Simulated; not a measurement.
# YSn3: energies, forces and stress near the listed structure

A set of self-consistent runs on YSn3 under random distortions, further strains and shifts, distortions that keep the symmetry, other functionals, to map its energy surface near the listed cell.

Program: an electronic-structure code. Level of theory: DFT PBE, scalar-relativistic, plane waves, PAW. These are calculated values, not measurements.

1 further run of the same task is left out (set aside as unsound or not needed).

## (1) The structure to begin with

It takes space group Pm-3m (No. 221, cubic). The conventional cell has a = 4.666 Å, b = 4.666 Å, c = 4.666 Å, α = 90.00°, β = 90.00°, γ = 90.00°. Around Y (site symmetry m-3m) lie 12 Sn at 3.30 Å. Around Sn (site symmetry 4/mmm) lie 4 Y at 3.30 Å and 8 Sn at 3.30 Å.

Coordinates:

```
CELL_PARAMETERS angstrom
4.66600 0.00000 0.00000
0.00000 4.66600 0.00000
0.00000 0.00000 4.66600
ATOMIC_POSITIONS crystal
Y 0.00000 0.00000 0.00000
Sn 0.00000 0.50000 0.50000
Sn 0.50000 0.00000 0.50000
Sn 0.50000 0.50000 0.00000
```

The structure comes from the Crystallography Open Database.

## (2) Another functional, on a distorted cell: r2SCAN

What differs from the listed cell: strain xx, yy, zz, yz, xz, xy = +2.0, +2.0, +2.0, +0.0, +0.0, +0.0 %.

Contents of input.yaml:

```yaml
crystal:
  lattice:
    - [4.75983326, 0.0, 0.0]
    - [0.0, 4.75983326, 0.0]
    - [0.0, 0.0, 4.75983326]
  atoms:
    - { symbol: "Y", position: [0.0, 0.0, 0.0] }
    - { symbol: Sn, position: [0.0, 0.5, 0.5] }
    - { symbol: Sn, position: [0.5, 0.0, 0.5] }
    - { symbol: Sn, position: [0.5, 0.5, 0.0] }
basis:
  ecutwfc: 500
kpoints:
  mp_grid: { grid: [10, 10, 10] }
hamiltonian:
  xc: r2scan
scf:
  occupations: { method: gaussian, width: 0.1 }
output:
  forces: true
  stress: true
  eigenvalues: true
```

Standard output (excerpt; [...] marks lines left out):

```text
Warning: RAYON_NUM_THREADS=1 ignored (pool sized by the plan → 1); use --threads N
[...]
Pseudopotentials: kind: paw
Pseudopotential: Y, paw, valence charge 11, recommended cutoff 500 eV (meta_gga), Y.paw
Pseudopotential: Sn, paw, valence charge 14, recommended cutoff 500 eV (meta_gga), Sn.paw
Functional definition: r2SCAN
[...]
Crystal: 4 atoms, lattice volume = 107.839 Å³
Basis set: ecut = 500 eV, 2777 PW (Γ), exchange–correlation on 144×144×144 points (64 copies of the dense FFT grid, shifted against one another)
Bands: 32, of which v1, the nominal top of the filled ones, is band 27 counted from 1 (26 counted from 0)
Symmetry: 48 space group operations
Space group: Pm-3m (ITA 221), of the structure as read, at distance tolerance 4.8e-5 Å
k-points: 56 of 1000
[...]
SCF iter   1: F=—  HF=-21977.197376 eV  |F-HF|=—  |Δ(HF+E_count)|=         —  Δρ=6.20e-3  dr2=9.04e-2  dr2_τ=5.99e-3  ethr=1.77e-3  ⟨swp⟩=6.1  Hψ=7364  notcnv=0
[...]
SCF iter   7: F=-21977.233883 eV  HF=-21977.233882 eV  |F-HF|=1.35e-7  |Δ(HF+E_count)|=   1.58e-7  Δρ=8.00e-6  dr2=9.26e-8  dr2_τ=3.93e-9  ethr=1.89e-10  ⟨swp⟩=8.1  Hψ=9332  notcnv=0
[...]
SCF converged after 7 iterations
Free energy (F): -21977.233883 eV
[...]
E sigma→0 (E₀):  -21977.227865 eV
Entropy (-TS):   -0.012035 eV (-3.009 meV/atom)
Fermi energy:    11.500628 eV
[...]
--- Forces (eV/Å), atoms counted from 1 ---
  atom   1  Y      0.00000000    -0.00000000    -0.00000000
  atom   2  Sn     0.00000000    -0.00000000     0.00000000
  atom   3  Sn    -0.00000000    -0.00000000    -0.00000000
  atom   4  Sn    -0.00000000    -0.00000000     0.00000000
[...]
--- Stress (GPa, compression-positive) ---
       -2.263628       0.000000       0.000000
       -0.000000      -2.263628       0.000000
        0.000000       0.000000      -2.263628
  P = ⅓ Tr σ = -2.2636 GPa (-22.636 kbar)
--- Band table (eV; the first three rows and the last of 56) ---
[...]
```

Run time: 21 s. Hardware: 1 thread of an Arm CPU, shared host; peak memory 0.65 GiB.

## (3) Random moves and strain, cell strained

What differs from the listed cell: strain xx, yy, zz, yz, xz, xy = +2.6, +2.3, +1.2, +0.6, +0.2, -1.0 %; atoms moved by 0.15 Å root mean square, at most 0.22 Å.

Contents of input.yaml:

```yaml
crystal:
  lattice:
    - [4.78796924, -0.04666, 0.00919202]
    - [-0.04666, 4.77485778, 0.02687616]
    - [0.00919202, 0.02687616, 4.72320516]
  atoms:
    - { symbol: "Y", position: [-0.0050535791, -0.012205315, 0.0103429061] }
    - { symbol: Sn, position: [-0.0119352765, 0.5245392199, 0.5259772825] }
    - { symbol: Sn, position: [0.5126446635, -0.0004414916, 0.5087933991] }
    - { symbol: Sn, position: [0.5043420489, 0.4881075868, -0.0451135877] }
basis:
  ecutwfc: 420
kpoints:
  mp_grid: { grid: [8, 8, 8] }
hamiltonian:
  xc: pbe
scf:
  occupations: { method: gaussian, width: 0.1 }
output:
  forces: true
  stress: true
  eigenvalues: true
```

Standard output (excerpt; [...] marks lines left out):

```text
Warning: RAYON_NUM_THREADS=1 ignored (pool sized by the plan → 1); use --threads N
[...]
Pseudopotentials: kind: paw
Pseudopotential: Y, paw, valence charge 11, recommended cutoff 420 eV (normal), Y.paw
Pseudopotential: Sn, paw, valence charge 14, recommended cutoff 420 eV (normal), Sn.paw
Functional definition: PBE
[...]
Crystal: 4 atoms, lattice volume = 107.967 Å³
Basis set: ecut = 420 eV, 2103 PW (Γ), exchange–correlation on 72×64×64 points (8 copies of the dense FFT grid, shifted against one another)
Bands: 32, of which v1, the nominal top of the filled ones, is band 27 counted from 1 (26 counted from 0)
Symmetry: 1 space group operations
Space group: P1 (ITA 1), of the structure as read, at distance tolerance 4.8e-5 Å
k-points: 260 of 512 (time reversal used)
[...]
SCF iter   1: F=—  HF=-21922.868182 eV  |F-HF|=—  |Δ(HF+E_count)|=         —  Δρ=1.71e-3  dr2=8.32e-3  ethr=1.77e-3  ⟨swp⟩=6.2  Hψ=34531  notcnv=0
[...]
SCF iter   6: F=-21922.867172 eV  HF=-21922.867172 eV  |F-HF|=2.16e-8  |Δ(HF+E_count)|=   9.72e-8  Δρ=5.87e-6  dr2=6.71e-8  ethr=1.89e-10  ⟨swp⟩=8.6  Hψ=40793  notcnv=0
[...]
SCF converged after 6 iterations
Free energy (F): -21922.867172 eV
[...]
E sigma→0 (E₀):  -21922.860711 eV
Entropy (-TS):   -0.012923 eV (-3.231 meV/atom)
Fermi energy:    11.447688 eV
[...]
--- Forces (eV/Å), atoms counted from 1 ---
  atom   1  Y      0.28265055     0.34512506     0.28785441
  atom   2  Sn     0.26341984    -0.49624627    -0.59366560
  atom   3  Sn    -0.30072910     0.10414508    -0.28372290
  atom   4  Sn    -0.24532002     0.04700005     0.58956086
[...]
--- Stress (GPa, compression-positive) ---
       -0.304205       0.320054      -0.275628
        0.320054      -0.369745       0.010219
       -0.275628       0.010219      -0.133590
  P = ⅓ Tr σ = -0.2692 GPa (-2.692 kbar)
--- Band table (eV; the first three rows and the last of 260) ---
[...]
```

Run time: 56 s. Hardware: 1 thread of an Arm CPU, shared host; peak memory 0.82 GiB.

## (4) A distortion that keeps the symmetry

What differs from the listed cell: strain xx, yy, zz, yz, xz, xy = +3.8, +3.8, +3.8, +0.0, +0.0, +0.0 %.

Contents of input.yaml:

```yaml
crystal:
  lattice:
    - [4.84480112, 0.0, 0.0]
    - [0.0, 4.84480112, 0.0]
    - [0.0, 0.0, 4.84480112]
  atoms:
    - { symbol: "Y", position: [0.0, 0.0, 0.0] }
    - { symbol: Sn, position: [0.0, 0.5, 0.5] }
    - { symbol: Sn, position: [0.5, 0.0, 0.5] }
    - { symbol: Sn, position: [0.5, 0.5, 0.0] }
basis:
  ecutwfc: 420
kpoints:
  mp_grid: { grid: [10, 10, 10] }
hamiltonian:
  xc: pbe
scf:
  occupations: { method: gaussian, width: 0.1 }
output:
  forces: true
  stress: true
  eigenvalues: true
```

Standard output (excerpt; [...] marks lines left out):

```text
Warning: RAYON_NUM_THREADS=1 ignored (pool sized by the plan → 1); use --threads N
[...]
Pseudopotentials: kind: paw
Pseudopotential: Y, paw, valence charge 11, recommended cutoff 420 eV (normal), Y.paw
Pseudopotential: Sn, paw, valence charge 14, recommended cutoff 420 eV (normal), Sn.paw
Functional definition: PBE
[...]
Crystal: 4 atoms, lattice volume = 113.718 Å³
Basis set: ecut = 420 eV, 2205 PW (Γ), exchange–correlation on 72×72×72 points (8 copies of the dense FFT grid, shifted against one another)
Bands: 32, of which v1, the nominal top of the filled ones, is band 27 counted from 1 (26 counted from 0)
Symmetry: 48 space group operations
Space group: Pm-3m (ITA 221), of the structure as read, at distance tolerance 4.8e-5 Å
k-points: 56 of 1000
[...]
SCF iter   1: F=—  HF=-21922.932800 eV  |F-HF|=—  |Δ(HF+E_count)|=         —  Δρ=1.65e-3  dr2=7.76e-3  ethr=1.77e-3  ⟨swp⟩=6.0  Hψ=7293  notcnv=0
[...]
SCF iter   7: F=-21922.932112 eV  HF=-21922.932112 eV  |F-HF|=1.86e-10  |Δ(HF+E_count)|=   4.04e-9  Δρ=1.63e-6  dr2=3.34e-9  ethr=1.89e-10  ⟨swp⟩=7.8  Hψ=6874  notcnv=0
[...]
SCF converged after 7 iterations
Free energy (F): -21922.932112 eV
[...]
E sigma→0 (E₀):  -21922.926399 eV
Entropy (-TS):   -0.011426 eV (-2.857 meV/atom)
Fermi energy:    10.704901 eV
[...]
--- Forces (eV/Å), atoms counted from 1 ---
  atom   1  Y     -0.00000000    -0.00000000    -0.00000000
  atom   2  Sn     0.00000000    -0.00000000    -0.00000000
  atom   3  Sn     0.00000000    -0.00000000    -0.00000000
  atom   4  Sn     0.00000000     0.00000000     0.00000000
[...]
--- Stress (GPa, compression-positive) ---
       -3.594558       0.000000       0.000000
        0.000000      -3.594558       0.000000
        0.000000       0.000000      -3.594558
  P = ⅓ Tr σ = -3.5946 GPa (-35.946 kbar)
--- Band table (eV; the first three rows and the last of 56) ---
[...]
```

It took 8.9 s on 1 thread of an Arm CPU, shared host; peak memory 0.44 GiB.

## (5) Another functional, on a distorted cell: r2SCAN

The change: strain xx, yy, zz, yz, xz, xy = -1.7, -1.7, -1.7, +0.0, +0.0, +0.0 %.

Changes to input.yaml since step 4:

```diff
@@ -2,5 +2,5 @@
   lattice:
-    - [4.84480112, 0.0, 0.0]
-    - [0.0, 4.84480112, 0.0]
-    - [0.0, 0.0, 4.84480112]
+    - [4.58728458, 0.0, 0.0]
+    - [0.0, 4.58728458, 0.0]
+    - [0.0, 0.0, 4.58728458]
   atoms:
@@ -11,3 +11,3 @@
 basis:
-  ecutwfc: 420
+  ecutwfc: 500
 kpoints:
@@ -15,3 +15,3 @@
 hamiltonian:
-  xc: pbe
+  xc: r2scan
 scf:
```

Standard output (excerpt; [...] marks lines left out):

```text
Warning: RAYON_NUM_THREADS=1 ignored (pool sized by the plan → 1); use --threads N
[...]
Pseudopotentials: kind: paw
Pseudopotential: Y, paw, valence charge 11, recommended cutoff 500 eV (meta_gga), Y.paw
Pseudopotential: Sn, paw, valence charge 14, recommended cutoff 500 eV (meta_gga), Sn.paw
Functional definition: r2SCAN
[...]
Crystal: 4 atoms, lattice volume = 96.531 Å³
Basis set: ecut = 500 eV, 2469 PW (Γ), exchange–correlation on 144×144×144 points (64 copies of the dense FFT grid, shifted against one another)
Bands: 32, of which v1, the nominal top of the filled ones, is band 27 counted from 1 (26 counted from 0)
Symmetry: 48 space group operations
Space group: Pm-3m (ITA 221), of the structure as read, at distance tolerance 4.6e-5 Å
k-points: 56 of 1000
[...]
SCF iter   1: F=—  HF=-21977.085685 eV  |F-HF|=—  |Δ(HF+E_count)|=         —  Δρ=5.94e-3  dr2=6.07e-2  dr2_τ=7.86e-3  ethr=1.77e-3  ⟨swp⟩=6.1  Hψ=7455  notcnv=0
[...]
SCF iter   7: F=-21977.156621 eV  HF=-21977.156621 eV  |F-HF|=5.32e-8  |Δ(HF+E_count)|=   2.89e-8  Δρ=7.71e-6  dr2=9.15e-8  dr2_τ=2.69e-9  ethr=1.89e-10  ⟨swp⟩=8.1  Hψ=9300  notcnv=0
[...]
SCF converged after 7 iterations
Free energy (F): -21977.156621 eV
[...]
E sigma→0 (E₀):  -21977.150727 eV
Entropy (-TS):   -0.011788 eV (-2.947 meV/atom)
Fermi energy:    13.250546 eV
[...]
--- Forces (eV/Å), atoms counted from 1 ---
  atom   1  Y     -0.00000000    -0.00000000    -0.00000000
  atom   2  Sn     0.00000000     0.00000000    -0.00000000
  atom   3  Sn     0.00000000    -0.00000000    -0.00000000
  atom   4  Sn     0.00000000     0.00000000     0.00000000
[...]
--- Stress (GPa, compression-positive) ---
        5.193137      -0.000000       0.000000
       -0.000000       5.193137       0.000000
       -0.000000       0.000000       5.193137
  P = ⅓ Tr σ = 5.1931 GPa (51.931 kbar)
--- Band table (eV; the first three rows and the last of 56) ---
[...]
```

Wall time 21 s (1 thread of an Arm CPU, shared host); peak memory 0.65 GiB.

## (6) A change within the space group

Against the listed cell: strain xx, yy, zz, yz, xz, xy = -3.5, -3.5, -3.5, +0.0, +0.0, +0.0 %.

Changes to input.yaml since step 5:

```diff
@@ -2,5 +2,5 @@
   lattice:
-    - [4.58728458, 0.0, 0.0]
-    - [0.0, 4.58728458, 0.0]
-    - [0.0, 0.0, 4.58728458]
+    - [4.5015235, 0.0, 0.0]
+    - [0.0, 4.5015235, 0.0]
+    - [0.0, 0.0, 4.5015235]
   atoms:
@@ -11,7 +11,7 @@
 basis:
-  ecutwfc: 500
+  ecutwfc: 420
 kpoints:
-  mp_grid: { grid: [10, 10, 10] }
+  mp_grid: { grid: [8, 8, 8] }
 hamiltonian:
-  xc: r2scan
+  xc: pbe
 scf:
```

Standard output (excerpt; [...] marks lines left out):

```text
Warning: RAYON_NUM_THREADS=1 ignored (pool sized by the plan → 1); use --threads N
[...]
Pseudopotentials: kind: paw
Pseudopotential: Y, paw, valence charge 11, recommended cutoff 420 eV (normal), Y.paw
Pseudopotential: Sn, paw, valence charge 14, recommended cutoff 420 eV (normal), Sn.paw
Functional definition: PBE
[...]
Crystal: 4 atoms, lattice volume = 91.218 Å³
Basis set: ecut = 420 eV, 1791 PW (Γ), exchange–correlation on 64×64×64 points (8 copies of the dense FFT grid, shifted against one another)
Bands: 32, of which v1, the nominal top of the filled ones, is band 27 counted from 1 (26 counted from 0)
Symmetry: 48 space group operations
Space group: Pm-3m (ITA 221), of the structure as read, at distance tolerance 4.5e-5 Å
k-points: 35 of 512
[...]
SCF iter   1: F=—  HF=-21922.596551 eV  |F-HF|=—  |Δ(HF+E_count)|=         —  Δρ=1.23e-3  dr2=2.87e-3  ethr=1.77e-3  ⟨swp⟩=6.2  Hψ=4657  notcnv=0
[...]
SCF iter   6: F=-21922.596386 eV  HF=-21922.596386 eV  |F-HF|=5.12e-9  |Δ(HF+E_count)|=   5.01e-8  Δρ=4.89e-6  dr2=2.17e-8  ethr=1.89e-10  ⟨swp⟩=8.1  Hψ=4729  notcnv=0
[...]
SCF converged after 6 iterations
Free energy (F): -21922.596386 eV
[...]
E sigma→0 (E₀):  -21922.588690 eV
Entropy (-TS):   -0.015392 eV (-3.848 meV/atom)
Fermi energy:    14.147993 eV
[...]
--- Forces (eV/Å), atoms counted from 1 ---
  atom   1  Y     -0.00000000     0.00000000     0.00000000
  atom   2  Sn     0.00000000     0.00000000    -0.00000000
  atom   3  Sn     0.00000000    -0.00000000    -0.00000000
  atom   4  Sn     0.00000000     0.00000000    -0.00000000
[...]
--- Stress (GPa, compression-positive) ---
       11.411750       0.000000      -0.000000
       -0.000000      11.411750       0.000000
        0.000000       0.000000      11.411750
  P = ⅓ Tr σ = 11.4118 GPa (114.118 kbar)
--- Band table (eV; the first three rows and the last of 35) ---
[...]
```

Wall time 4.1 s (1 thread of an Arm CPU, shared host); peak memory 0.38 GiB.

## (7) A distortion that keeps the symmetry

What differs from the listed cell: strain xx, yy, zz, yz, xz, xy = +2.4, +2.4, +2.4, +0.0, +0.0, +0.0 %.

Changes to input.yaml since step 6:

```diff
@@ -2,5 +2,5 @@
   lattice:
-    - [4.5015235, 0.0, 0.0]
-    - [0.0, 4.5015235, 0.0]
-    - [0.0, 0.0, 4.5015235]
+    - [4.77854392, 0.0, 0.0]
+    - [0.0, 4.77854392, 0.0]
+    - [0.0, 0.0, 4.77854392]
   atoms:
@@ -13,3 +13,3 @@
 kpoints:
-  mp_grid: { grid: [8, 8, 8] }
+  mp_grid: { grid: [10, 10, 10] }
 hamiltonian:
@@ -22 +22,2 @@
   eigenvalues: true
+  populations: true
```

Standard output (excerpt; [...] marks lines left out):

```text
Warning: RAYON_NUM_THREADS=1 ignored (pool sized by the plan → 1); use --threads N
[...]
Pseudopotentials: kind: paw
Pseudopotential: Y, paw, valence charge 11, recommended cutoff 420 eV (normal), Y.paw
Pseudopotential: Sn, paw, valence charge 14, recommended cutoff 420 eV (normal), Sn.paw
Functional definition: PBE
[...]
Crystal: 4 atoms, lattice volume = 109.116 Å³
Basis set: ecut = 420 eV, 2103 PW (Γ), exchange–correlation on 64×64×64 points (8 copies of the dense FFT grid, shifted against one another)
Bands: 32, of which v1, the nominal top of the filled ones, is band 27 counted from 1 (26 counted from 0)
Symmetry: 48 space group operations
Space group: Pm-3m (ITA 221), of the structure as read, at distance tolerance 4.8e-5 Å
k-points: 56 of 1000
[...]
SCF iter   1: F=—  HF=-21923.010782 eV  |F-HF|=—  |Δ(HF+E_count)|=         —  Δρ=1.64e-3  dr2=8.02e-3  ethr=1.77e-3  ⟨swp⟩=6.1  Hψ=7328  notcnv=0
[...]
SCF converged after 6 iterations
Free energy (F): -21923.009832 eV
[...]
E sigma→0 (E₀):  -21923.003731 eV
Entropy (-TS):   -0.012201 eV (-3.050 meV/atom)
Fermi energy:    11.300905 eV
[...]
--- Forces (eV/Å), atoms counted from 1 ---
  atom   1  Y     -0.00000000     0.00000000     0.00000000
  atom   2  Sn     0.00000000     0.00000000    -0.00000000
  atom   3  Sn     0.00000000    -0.00000000    -0.00000000
  atom   4  Sn     0.00000000    -0.00000000     0.00000000
[...]
--- Stress (GPa, compression-positive) ---
       -1.745556      -0.000000       0.000000
        0.000000      -1.745556       0.000000
        0.000000       0.000000      -1.745556
  P = ⅓ Tr σ = -1.7456 GPa (-17.456 kbar)
--- Band table (eV; the first three rows and the last of 56) ---
[...]
--- Löwdin populations: 4 sites ---
  site symbol       q [e]
     0      Y     10.6431
     1     Sn     14.0758
     2     Sn     14.0758
     3     Sn     14.0758
  spilling = 0.002446 (of n_electrons = 53.000000)
```

It took 8.9 s on 1 thread of an Arm CPU, shared host; peak memory 0.42 GiB.

Per atom:

| atom | Löwdin electrons |
| --- | --- |
| Y1 | 10.64 |
| Sn2 | 14.08 |
| Sn3 | 14.08 |
| Sn4 | 14.08 |

## (8) Functional and cell changed: PBEsol

Against the listed cell: strain xx, yy, zz, yz, xz, xy = -2.7, -2.7, -2.7, +0.0, +0.0, +0.0 %.

Changes to input.yaml since step 7:

```diff
@@ -2,5 +2,5 @@
   lattice:
-    - [4.77854392, 0.0, 0.0]
-    - [0.0, 4.77854392, 0.0]
-    - [0.0, 0.0, 4.77854392]
+    - [4.54146446, 0.0, 0.0]
+    - [0.0, 4.54146446, 0.0]
+    - [0.0, 0.0, 4.54146446]
   atoms:
@@ -15,3 +15,3 @@
 hamiltonian:
-  xc: pbe
+  xc: pbesol
 scf:
@@ -22,2 +22 @@
   eigenvalues: true
-  populations: true
```

Standard output (excerpt; [...] marks lines left out):

```text
Warning: RAYON_NUM_THREADS=1 ignored (pool sized by the plan → 1); use --threads N
[...]
Pseudopotentials: kind: paw
Pseudopotential: Y, paw, valence charge 11, recommended cutoff 420 eV (normal), Y.paw
Pseudopotential: Sn, paw, valence charge 14, recommended cutoff 420 eV (normal), Sn.paw
Functional definition: PBEsol
[...]
Crystal: 4 atoms, lattice volume = 93.667 Å³
Basis set: ecut = 420 eV, 1839 PW (Γ), exchange–correlation on 64×64×64 points (8 copies of the dense FFT grid, shifted against one another)
Bands: 32, of which v1, the nominal top of the filled ones, is band 27 counted from 1 (26 counted from 0)
Symmetry: 48 space group operations
Space group: Pm-3m (ITA 221), of the structure as read, at distance tolerance 4.5e-5 Å
k-points: 56 of 1000
[...]
SCF iter   1: F=—  HF=-21646.318436 eV  |F-HF|=—  |Δ(HF+E_count)|=         —  Δρ=3.48e-3  dr2=8.35e-3  ethr=1.77e-3  ⟨swp⟩=6.1  Hψ=7536  notcnv=0
[...]
SCF iter   6: F=-21646.315667 eV  HF=-21646.315667 eV  |F-HF|=2.53e-9  |Δ(HF+E_count)|=   3.18e-8  Δρ=2.82e-6  dr2=5.29e-9  ethr=1.89e-10  ⟨swp⟩=8.6  Hψ=7445  notcnv=0
[...]
SCF converged after 6 iterations
Free energy (F): -21646.315667 eV
[...]
E sigma→0 (E₀):  -21646.309280 eV
Entropy (-TS):   -0.012772 eV (-3.193 meV/atom)
Fermi energy:    13.546125 eV
[...]
--- Forces (eV/Å), atoms counted from 1 ---
  atom   1  Y     -0.00000000    -0.00000000     0.00000000
  atom   2  Sn     0.00000000    -0.00000000     0.00000000
  atom   3  Sn     0.00000000    -0.00000000    -0.00000000
  atom   4  Sn     0.00000000    -0.00000000     0.00000000
[...]
--- Stress (GPa, compression-positive) ---
        5.169837      -0.000000       0.000000
       -0.000000       5.169837       0.000000
        0.000000       0.000000       5.169837
  P = ⅓ Tr σ = 5.1698 GPa (51.698 kbar)
--- Band table (eV; the first three rows and the last of 56) ---
[...]
```

It took 6.5 s on 1 thread of an Arm CPU, shared host; peak memory 0.41 GiB.

## (9) Results

```
step                                             case  energy (meV/atom)  pressure (GPa)  largest force (eV/Å)  gap on the mesh (eV)
   2  another functional, on a distorted cell: r2SCAN                n/a            -2.3                  0.00                  0.00
   3           random moves and strain, cell strained               +0.0            -0.3                  0.82                  0.00
   4             a distortion that keeps the symmetry             -16.4*            -3.6                  0.00                  0.00
   5  another functional, on a distorted cell: r2SCAN                n/a             5.2                  0.00                  0.00
   6                  a change within the space group              +68.0            11.4                  0.00                  0.00
   7             a distortion that keeps the symmetry             -35.8*            -1.7                  0.00                  0.00
   8              functional and cell changed: PBEsol                n/a             5.2                  0.00                  0.00
```

Energies are counted from step 3, with the smearing taken to zero; a star marks another k mesh, which can shift energies by itself, so starred rows don't rank against the others. Other atoms or functionals have another zero of energy (n/a). A gap of 0.00 means none on the mesh at this level.

Among the distorted cells of the listed formula and level the largest force, 0.82 eV/Å, acts on Sn2 in step 3. The pressure is 11.4 GPa in the smallest cell and -3.6 GPa in the largest; between them shape and moved atoms count too. The distorted cells of the listed formula and level show no gap on the mesh.
